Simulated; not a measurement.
# C2H12AlNOSi: single points with varied inputs, part 2 of 2

Gaussian basis; the settings change from run to run. Earlier steps stand in the parts before.

## Step 7: SVWN5/def2-TZVPD

Input file in.yaml:

```yaml
crystal:
  periodic: [false, false, false]
  atoms:
    - {symbol: C, position_ang: [-1.564796, -0.312367, -1.122810]}
    - {symbol: Al, position_ang: [-0.664671, 0.264377, 0.535622]}
    - {symbol: C, position_ang: [-0.722502, -0.965455, 2.074762]}
    - {symbol: O, position_ang: [-0.631224, 1.976365, 0.871795]}
    - {symbol: N, position_ang: [1.358630, 0.363049, 0.120574]}
    - {symbol: Si, position_ang: [1.868883, 0.064753, -1.556636]}
    - {symbol: H, position_ang: [-1.403744, 0.356201, -1.974675]}
    - {symbol: H, position_ang: [-2.648363, -0.342034, -0.955617]}
    - {symbol: H, position_ang: [-1.281382, -1.323589, -1.435848]}
    - {symbol: H, position_ang: [-0.092416, -0.632596, 2.907342]}
    - {symbol: H, position_ang: [-0.409650, -1.982528, 1.810077]}
    - {symbol: H, position_ang: [-1.739099, -1.054393, 2.474073]}
    - {symbol: H, position_ang: [-1.404682, 2.515474, 1.015290]}
    - {symbol: H, position_ang: [1.845399, -0.217754, 0.796631]}
    - {symbol: H, position_ang: [1.477587, 1.335249, 0.407097]}
    - {symbol: H, position_ang: [1.515119, -1.334260, -1.878494]}
    - {symbol: H, position_ang: [3.337808, 0.250698, -1.679530]}
    - {symbol: H, position_ang: [1.159111, 1.038800, -2.409653]}
basis:
  gaussian: {orbitals: def2-TZVPD}
hamiltonian: {xc: {name: SVWN5}}
```

Launch:

```
dft run in.yaml --threads 4 --pin off --events-out ev --progress --plain --max-ram 11315MiB
```

Log:

```text
Functional definition: SVWN5
  name "SVWN5"
  cite "Dirac, Proc. Camb. Phil. Soc. 26, 376 (1930) doi:10.1017/S0305004100016108"
  cite "Slater, Phys. Rev. 81, 385 (1951) doi:10.1103/PhysRev.81.385"
  cite "Vosko, Wilk & Nusair, Can. J. Phys. 58, 1200 (1980) doi:10.1139/p80-159"
  exchange = slater_x
  correlation = vwn5_c
1862 factors; their error is unknown
mean field evaluation 1: about -20145.8898 eV, gradient 1.3e2 eV
mean field evaluation 2: about -19973.1822 eV, gradient 2.5e2 eV
mean field evaluation 4: about -20177.4652 eV, gradient 2.5e1 eV
mean field evaluation 8: about -20178.7505 eV, gradient 4.3e-1 eV
mean field evaluation 16: about -20178.7143 eV, gradient 5.0e-4 eV
mean field -20178.71429902 eV, -741.5540728653 hartree, gradient 6.3e-5 eV, S^2 0.000000; 0 other end points of the search recorded, 0 dependent functions left out
reference -20178.71436882 eV, -741.5540754303 hartree; 33, 33 occupied and 312, 312 virtual orbitals, 1862 factors
Total energy: -20178.71436882 eV, -741.5540754303 hartree
```

Run time: 2.6 s. Hardware: 4 threads of Intel Xeon Platinum 8375C at 2.90GHz, shared host; peak memory 0.66 GiB.

## Step 8: BHLYP/cc-pVTZ-DK

Set apart from the defaults: unrestricted orbitals, density fitting with def2-universal-jkfit.

Edit in.yaml of step 7 so:

```diff
@@ -22,3 +22,5 @@
 basis:
-  gaussian: {orbitals: def2-TZVPD}
-hamiltonian: {xc: {name: SVWN5}}
+  gaussian: {orbitals: cc-pVTZ-DK, fitting: {mean_field: def2-universal-jkfit}}
+magnetization: {spin_polarized: true, initial_magnetization: 0}
+hamiltonian: {xc: {name: BHLYP}}
+output: {forces: true}
```

Launched as before.

Log, shortened:

```text
Functional definition: BHLYP
  name "BHLYP"
  cite "Becke, J. Chem. Phys. 98, 1372 (1993) doi:10.1063/1.464304"
  cite "Becke, Phys. Rev. A 38, 3098 (1988) doi:10.1103/PhysRevA.38.3098"
  cite "Lee, Yang & Parr, Phys. Rev. B 37, 785 (1988) doi:10.1103/PhysRevB.37.785"
[...]
776 factors; integrals over basis functions are off by at most 1.1e0 eV
[...]
mean field -20315.69555158 eV, -746.5880410474 hartree, gradient 2.7e-5 eV, S^2 0.000000; 0 other end points of the search recorded, 0 dependent functions left out
[...]
reference -20315.69579505 eV, -746.5880499949 hartree; 33, 33 occupied and 323, 323 virtual orbitals, 776 factors
Total energy: -20315.69579505 eV, -746.5880499949 hartree
Relativity: scalar
Atom 0 at    -1.564796    -0.312367    -1.122810 Å, force    -0.186628    -0.076964    -0.212373 eV/Å
[...]
Atom 8 at    -1.281382    -1.323589    -1.435848 Å, force    -0.083764     0.274789     0.075372 eV/Å
Atom 9 at    -0.092416    -0.632596     2.907342 Å, force    -0.164724    -0.096446    -0.218331 eV/Å
Atom 10 at    -0.409650    -1.982528     1.810077 Å, force    -0.079671     0.264429     0.083352 eV/Å
Atom 11 at    -1.739099    -1.054393     2.474073 Å, force     0.271697     0.014158    -0.090425 eV/Å
Atom 12 at    -1.404682     2.515474     1.015290 Å, force     0.428456    -0.272000    -0.071441 eV/Å
Atom 13 at     1.845399    -0.217754     0.796631 Å, force    -0.176434     0.249881    -0.261771 eV/Å
Atom 14 at     1.477587     1.335249     0.407097 Å, force    -0.015885    -0.415999    -0.103101 eV/Å
Atom 15 at     1.515119    -1.334260    -1.878494 Å, force     0.063620     0.223388     0.047028 eV/Å
Atom 16 at     3.337808     0.250698    -1.679530 Å, force    -0.225364    -0.026917     0.024092 eV/Å
Atom 17 at     1.159111     1.038800    -2.409653 Å, force     0.122708    -0.159812     0.132880 eV/Å
Dipole moment:     0.636829     0.032891    -0.183499 e Å
```

Run time: 8.5 s. Hardware: 4 threads of Intel Xeon Platinum 8375C at 2.90GHz, shared host; peak memory 0.97 GiB.

Largest force 0.528 eV/Å, dipole 3.19 D, ⟨S²⟩ 0.000.

## Step 9: PBEsol/6-31++G**

Set apart from the defaults: charge -1, multiplicity 2, atoms shaken by 0.03 Å, a grid of angular degree 23, finite nuclei, D3(BJ) with three-body dispersion.

Input file in.yaml:

```yaml
crystal:
  periodic: [false, false, false]
  atoms:
    - {symbol: C, position_ang: [-1.526365, -0.333453, -1.191931]}
    - {symbol: Al, position_ang: [-0.668513, 0.235814, 0.537080]}
    - {symbol: C, position_ang: [-0.685375, -0.925403, 2.084705]}
    - {symbol: O, position_ang: [-0.610036, 1.953274, 0.906573]}
    - {symbol: N, position_ang: [1.374828, 0.312223, 0.167352]}
    - {symbol: Si, position_ang: [1.882658, 0.067218, -1.555595]}
    - {symbol: H, position_ang: [-1.445270, 0.319439, -1.955022]}
    - {symbol: H, position_ang: [-2.642059, -0.340274, -0.968815]}
    - {symbol: H, position_ang: [-1.346399, -1.243401, -1.411551]}
    - {symbol: H, position_ang: [-0.099806, -0.675608, 2.899820]}
    - {symbol: H, position_ang: [-0.345134, -1.971957, 1.761719]}
    - {symbol: H, position_ang: [-1.710195, -1.064022, 2.487732]}
    - {symbol: H, position_ang: [-1.379010, 2.498912, 1.062840]}
    - {symbol: H, position_ang: [1.849784, -0.230783, 0.848722]}
    - {symbol: H, position_ang: [1.458089, 1.351141, 0.357605]}
    - {symbol: H, position_ang: [1.516807, -1.367909, -1.837018]}
    - {symbol: H, position_ang: [3.353187, 0.290226, -1.689268]}
    - {symbol: H, position_ang: [1.186804, 1.031987, -2.415391]}
basis:
  gaussian: {orbitals: "6-31++G**", final_grid: {core_spheres: 8, valence_spheres: 7, degree: 23}, nuclear_model: gaussian}
total_charge: -1
magnetization: {spin_polarized: true, initial_magnetization: 1}
hamiltonian: {xc: {name: PBEsol}, dispersion: d3bjatm}
```

Same command.

Log:

```text
Functional definition: PBEsol
  name "PBEsol"
  cite "Perdew et al., Phys. Rev. Lett. 100, 136406 (2008) doi:10.1103/PhysRevLett.100.136406"
  cite "Perdew, Burke & Ernzerhof, Phys. Rev. Lett. 77, 3865 (1996) doi:10.1103/PhysRevLett.77.3865"
  parent pbesol
  exchange = pbesol_x
  correlation = pbesol_c
1960 factors; their error is unknown
mean field evaluation 1: about -20191.3061 eV, gradient 7.5e1 eV
mean field evaluation 2: about -20078.2238 eV, gradient 1.5e2 eV
mean field evaluation 4: about -20215.6251 eV, gradient 1.6e1 eV
mean field evaluation 8: about -20216.8704 eV, gradient 1.5e-1 eV
mean field evaluation 16: about -20216.7698 eV, gradient 2.6e-3 eV
mean field evaluation 32: about -20215.9637 eV, gradient 2.5e0 eV
mean field -20216.76975384 eV, -742.9525850350 hartree, gradient 1.1e-5 eV, S^2 0.750383; 10 other end points of the search recorded, 0 dependent functions left out
reference -20216.76981678 eV, -742.9525873480 hartree; 34, 33 occupied and 160, 161 virtual orbitals, 1960 factors
Total energy: -20216.95764180 eV, -742.9594897902 hartree
```

Run time: 7 s. Hardware: 4 threads of Intel Xeon Platinum 8375C at 2.90GHz, shared host; peak memory 0.42 GiB.

⟨S²⟩ 0.750.

## Step 10: BLYP/pcseg-2

Options: charge +1, multiplicity 2, restricted open-shell orbitals, a grid of angular degree 23, D4 dispersion.

Input file in.yaml:

```yaml
crystal:
  periodic: [false, false, false]
  atoms:
    - {symbol: C, position_ang: [-1.564796, -0.312367, -1.122810]}
    - {symbol: Al, position_ang: [-0.664671, 0.264377, 0.535622]}
    - {symbol: C, position_ang: [-0.722502, -0.965455, 2.074762]}
    - {symbol: O, position_ang: [-0.631224, 1.976365, 0.871795]}
    - {symbol: N, position_ang: [1.358630, 0.363049, 0.120574]}
    - {symbol: Si, position_ang: [1.868883, 0.064753, -1.556636]}
    - {symbol: H, position_ang: [-1.403744, 0.356201, -1.974675]}
    - {symbol: H, position_ang: [-2.648363, -0.342034, -0.955617]}
    - {symbol: H, position_ang: [-1.281382, -1.323589, -1.435848]}
    - {symbol: H, position_ang: [-0.092416, -0.632596, 2.907342]}
    - {symbol: H, position_ang: [-0.409650, -1.982528, 1.810077]}
    - {symbol: H, position_ang: [-1.739099, -1.054393, 2.474073]}
    - {symbol: H, position_ang: [-1.404682, 2.515474, 1.015290]}
    - {symbol: H, position_ang: [1.845399, -0.217754, 0.796631]}
    - {symbol: H, position_ang: [1.477587, 1.335249, 0.407097]}
    - {symbol: H, position_ang: [1.515119, -1.334260, -1.878494]}
    - {symbol: H, position_ang: [3.337808, 0.250698, -1.679530]}
    - {symbol: H, position_ang: [1.159111, 1.038800, -2.409653]}
basis:
  gaussian: {orbitals: pcseg-2, final_grid: {core_spheres: 8, valence_spheres: 7, degree: 23}}
total_charge: 1
magnetization: {spin_polarized: false, initial_magnetization: 1}
hamiltonian: {xc: {name: BLYP}, dispersion: d4}
output: {forces: true}
```

The command is unchanged.

Log, shortened:

```text
Functional definition: BLYP
  name "BLYP"
  cite "Becke, Phys. Rev. A 38, 3098 (1988) doi:10.1103/PhysRevA.38.3098"
  cite "Lee, Yang & Parr, Phys. Rev. B 37, 785 (1988) doi:10.1103/PhysRevB.37.785"
[...]
1768 factors; their error is unknown
[...]
mean field -20277.36689251 eV, -745.1794888068 hartree, gradient 9.0e-5 eV, S^2 0.750000; 6 other end points of the search recorded, 0 dependent functions left out
[...]
reference -20277.36742290 eV, -745.1795082984 hartree; 33, 32 occupied and 323, 324 virtual orbitals, 1768 factors
Total energy: -20278.16064182 eV, -745.2086585559 hartree
Atom 0 at    -1.564796    -0.312367    -1.122810 Å, force    -1.224513    -0.680516    -1.204007 eV/Å
Atom 1 at    -0.664671     0.264377     0.535622 Å, force     1.364538     0.829038    -0.257781 eV/Å
Atom 2 at    -0.722502    -0.965455     2.074762 Å, force    -0.446859    -1.285160     1.416989 eV/Å
[...]
Atom 8 at    -1.281382    -1.323589    -1.435848 Å, force     0.325344    -0.084525     0.343056 eV/Å
Atom 9 at    -0.092416    -0.632596     2.907342 Å, force     0.209004     0.492798    -0.257219 eV/Å
Atom 10 at    -0.409650    -1.982528     1.810077 Å, force     0.100032     0.084326    -0.489883 eV/Å
Atom 11 at    -1.739099    -1.054393     2.474073 Å, force    -0.234305     0.246207    -0.245831 eV/Å
Atom 12 at    -1.404682     2.515474     1.015290 Å, force    -0.630163     0.659132     0.209995 eV/Å
Atom 13 at     1.845399    -0.217754     0.796631 Å, force     0.331854    -0.144468     0.186332 eV/Å
Atom 14 at     1.477587     1.335249     0.407097 Å, force     0.313932     0.246066     0.072819 eV/Å
Atom 15 at     1.515119    -1.334260    -1.878494 Å, force    -0.127444    -0.008348     0.095223 eV/Å
Atom 16 at     3.337808     0.250698    -1.679530 Å, force    -0.080302     0.014367     0.095548 eV/Å
Atom 17 at     1.159111     1.038800    -2.409653 Å, force    -0.134427     0.016250     0.088789 eV/Å
Dipole moment:    -0.196756    -0.190071     0.279102 e Å
```

Run time: 18 s. Hardware: 4 threads of Intel Xeon Platinum 8375C at 2.90GHz, shared host; peak memory 0.83 GiB.

Largest force 1.964 eV/Å.

## Step 11: All runs side by side

```
             level  charge  multiplicity               geometry  functions  energy (eV)   time
    PBE/def2-TZVPP       0             3                relaxed        376   -20267.066   25 s
  B2PLYP/def2-TZVP       0             1                relaxed        270   -20276.059  4.9 s
  BLYP/aug-cc-pVTZ       0             1  relaxed, point charge        560   -20284.791   10 s
         HF/STO-3G       1             2                relaxed         50   -19972.092  1.4 s
PBE-QIDH/def2-TZVP       0             1                relaxed        270   -20268.650   17 s
  SVWN5/def2-TZVPD       0             1                relaxed        345   -20178.714  2.6 s
  BHLYP/cc-pVTZ-DK       0             1                relaxed        356   -20315.696  8.5 s
  PBEsol/6-31++G**      -1             2                 shaken        194   -20216.958    7 s
      BLYP/pcseg-2       1             2                relaxed        356   -20278.161   18 s
```

## Step 12: Results

The summary covers parts 1 to 2.

```
                                         quantity                 value
                                             runs                     9
                                         quickest      HF/STO-3G, 1.4 s
                                          slowest  PBE/def2-TZVPP, 25 s
spread of total energies, same state and geometry              137.0 eV
                  dipole, same state and geometry        3.15 to 3.19 D
```

What this shows: Run time spans a factor of 17, from HF/STO-3G to PBE/def2-TZVPP. The jobs differ in tasks and options as well as level. The totals spread over 137 eV; they can't be compared across methods or bases. Some of these runs are scalar-relativistic and others not, which shifts the totals of all-electron atoms past neon by several eV an atom and more; core potentials, where a basis has them, take the core out of the total altogether. At the PBE0-D4/def2-TZVP geometry and in the same state, the sound runs without point charges leave forces up to 0.53 eV/Å (BHLYP/cc-pVTZ-DK).
